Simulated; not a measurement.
# Molecular dynamics of BeAlH₅

Input:

```yaml
crystal:
  lattice:
    - [0.209176, 3.630903, 5.761061]
    - [0.209176, -3.630903, 5.761061]
    - [6.144005, 0.0, 0.0]
  atoms:
    - { symbol: Be, position: [0.31748425, 0.91942123, 0.38880247] }
    - { symbol: Be, position: [0.25060285, 0.49260291, 0.16526647] }
    - { symbol: Al, position: [0.29533209, 0.21877232, 0.73292054] }
    - { symbol: Al, position: [0.04011642, -0.00331112, 0.06313292] }
    - { symbol: H, position: [0.10983972, 1.01057945, 0.33227702] }
    - { symbol: H, position: [0.32873841, 0.07478447, 0.5201704] }
    - { symbol: H, position: [0.44592345, 0.40151153, 0.30891109] }
    - { symbol: H, position: [0.27308777, 0.37862985, -0.02836179] }
    - { symbol: H, position: [0.74389986, 0.53720171, 0.36706674] }
    - { symbol: H, position: [0.81707928, 0.94766796, 0.19227073] }
    - { symbol: H, position: [0.07920324, 0.55302945, 0.30981919] }
    - { symbol: H, position: [0.17954849, 0.72816613, 1.09455581] }
    - { symbol: H, position: [0.46870638, 0.86873745, 0.21645891] }
    - { symbol: H, position: [0.32628576, 0.75368039, 0.58141936] }
    - { symbol: Be, position: [0.87242903, 0.40029274, 0.89180658] }
    - { symbol: Be, position: [0.73391863, 0.0123384, 0.64218024] }
    - { symbol: Al, position: [0.80899281, 0.71605991, 0.2730763] }
    - { symbol: Al, position: [0.54296683, 0.49191325, 0.56651839] }
    - { symbol: H, position: [0.64560852, 0.49486024, 0.84840442] }
    - { symbol: H, position: [0.79437461, 0.63000559, 1.01456282] }
    - { symbol: H, position: [0.8844541, -0.05071597, 0.83258665] }
    - { symbol: H, position: [0.69754464, 0.85036854, 0.50427383] }
    - { symbol: H, position: [0.21918226, 0.03902589, 0.89124822] }
    - { symbol: H, position: [0.31594092, 0.44436984, 0.60432993] }
    - { symbol: H, position: [0.56203499, -0.00400733, 0.79394814] }
    - { symbol: H, position: [0.72355229, 0.18621286, 0.52228363] }
    - { symbol: H, position: [0.98247328, 0.39607894, 0.71756118] }
    - { symbol: H, position: [0.89756917, 0.28542004, 0.07357996] }
basis:
  ecutwfc: 420.0
kpoints:
  mp_grid: { grid: [2, 2, 2] }
hamiltonian:
  xc: pbe
scf:
  occupations: { method: fermi_dirac, width: 0.05 }
  lower_state_search: "off"
md:
  timestep: 0.5
  n_steps: 390
  ensemble: nvt_nose_hoover
  temperature: 1170.0
  initial_velocities: maxwell_boltzmann
  seed: 396171
  nose_hoover: { tau: 200.0, chain_length: 1 }
```

Run as:

```bash
$ dft run input.yaml --threads 1 --pin off --max-ram 3072MiB --backend cpu --events-out ev --progress --plain --runs-dir out
```

It goes on from the last frame of an earlier run, with new velocities.

Output, in part (step lines):

```
md step     0: t =     0.00 fs  T =  1170.0 K  F+E_penalty+E_count = -2835.35214863 eV  E_kin = 4.083323 eV  conserved = -2831.26882526 eV  (7 SCF iters)
md step     1: t =     0.50 fs  T =  1150.1 K  F+E_penalty+E_count = -2835.28186783 eV  E_kin = 4.013981 eV  conserved = -2831.26788729 eV  (6 SCF iters)
md step     2: t =     1.00 fs  T =  1138.2 K  F+E_penalty+E_count = -2835.23976216 eV  E_kin = 3.972483 eV  conserved = -2831.26728040 eV  (6 SCF iters)
md step     3: t =     1.50 fs  T =  1137.0 K  F+E_penalty+E_count = -2835.23537720 eV  E_kin = 3.968227 eV  conserved = -2831.26715332 eV  (6 SCF iters)
md step     4: t =     2.00 fs  T =  1147.1 K  F+E_penalty+E_count = -2835.27083227 eV  E_kin = 4.003298 eV  conserved = -2831.26754084 eV  (6 SCF iters)
md step     5: t =     2.50 fs  T =  1166.7 K  F+E_penalty+E_count = -2835.34029909 eV  E_kin = 4.071963 eV  conserved = -2831.26834724 eV  (3 SCF iters)
md step     6: t =     3.00 fs  T =  1192.6 K  F+E_penalty+E_count = -2835.43139420 eV  E_kin = 4.162029 eV  conserved = -2831.26938111 eV  (3 SCF iters)
md step     7: t =     3.50 fs  T =  1219.9 K  F+E_penalty+E_count = -2835.52804496 eV  E_kin = 4.257642 eV  conserved = -2831.27042329 eV  (3 SCF iters)
[... lines left out ...]
md step   390: t =   195.00 fs  T =   991.4 K  F+E_penalty+E_count = -2834.39444868 eV  E_kin = 3.460075 eV  conserved = -2831.26995617 eV  (6 SCF iters)
```

The steps, from the saved trajectory:

```
time (fs)  T (K)  potential energy less start (eV)  conserved less start (meV/atom)
      0.0   1170                             0.000                             0.00
      6.5   1232                            -0.220                            -0.08
     13.0   1168                             0.008                            -0.02
     19.5   1231                            -0.212                             0.01
     26.0   1017                             0.532                            -0.01
     32.5   1071                             0.344                            -0.07
     39.0    958                             0.742                             0.05
     45.5    953                             0.760                            -0.02
     52.0    931                             0.838                            -0.05
     58.5    839                             1.166                             0.00
     65.0    860                             1.097                            -0.01
     71.5   1089                             0.304                            -0.08
     78.0    923                             0.898                             0.02
     84.5   1017                             0.581                            -0.01
     91.0   1270                            -0.292                            -0.08
     97.5   1119                             0.253                             0.00
    104.0   1160                             0.118                            -0.06
    110.5   1072                             0.440                            -0.02
    117.0   1124                             0.273                            -0.01
    123.5   1250                            -0.156                            -0.12
    130.0   1136                             0.256                            -0.06
    136.5    678                             1.878                             0.21
    143.0    903                             1.099                            -0.02
    149.5    850                             1.296                            -0.01
    156.0    833                             1.377                             0.10
    162.5   1181                             0.177                            -0.07
    169.0    934                             1.064                             0.05
    175.5    967                             0.974                             0.09
    182.0   1125                             0.443                            -0.02
    188.5   1212                             0.162                            -0.15
    195.0    991                             0.958                            -0.04
```

All steps were run. The conserved energy stayed within 0.21 meV per atom of its start (net change -0.04 meV per atom), so the integration is sound. The mean temperature of the second half is 11 % below the set value. A run of 0.2 ps of so small a system gives no equilibrium averages.

Mean squared displacements from the first frame to the last, about the centre of mass: Be 0.14 Å², Al 0.12 Å², H 0.44 Å².

Last frame:

```xyz
28
Lattice="0.2092 3.6309 5.7611 0.2092 -3.6309 5.7611 6.1440 0.0000 0.0000" Properties=species:S:1:pos:R:3
Be 2.491 -2.362 7.549
Be 1.280 -0.662 4.338
Al 4.846 0.414 2.839
Al -0.079 0.231 0.093
H 1.783 -3.579 6.707
H 3.150 0.522 2.767
H 2.106 -0.135 5.333
H 0.306 -0.056 3.456
H 3.553 0.683 7.764
H 1.241 -0.035 10.142
H 2.169 -1.646 3.433
H 6.694 -1.557 5.199
H 1.773 -1.401 8.270
H 3.093 -1.202 6.750
Be 5.834 1.352 7.192
Be 4.165 2.491 4.580
Al 2.280 0.254 8.863
Al 3.602 0.163 5.771
H 5.160 0.418 6.296
H 7.222 0.710 7.854
H 4.575 3.459 5.417
H 3.120 -0.535 9.939
H 5.779 1.126 1.484
H 4.332 -0.201 4.277
H 5.080 2.180 3.785
H 3.590 1.849 5.807
H 4.958 2.061 8.088
H 0.683 2.161 6.567
```

Run time: 15 min on 1 thread of Arm Neoverse V2 (shared host), peak memory 0.52 GiB.
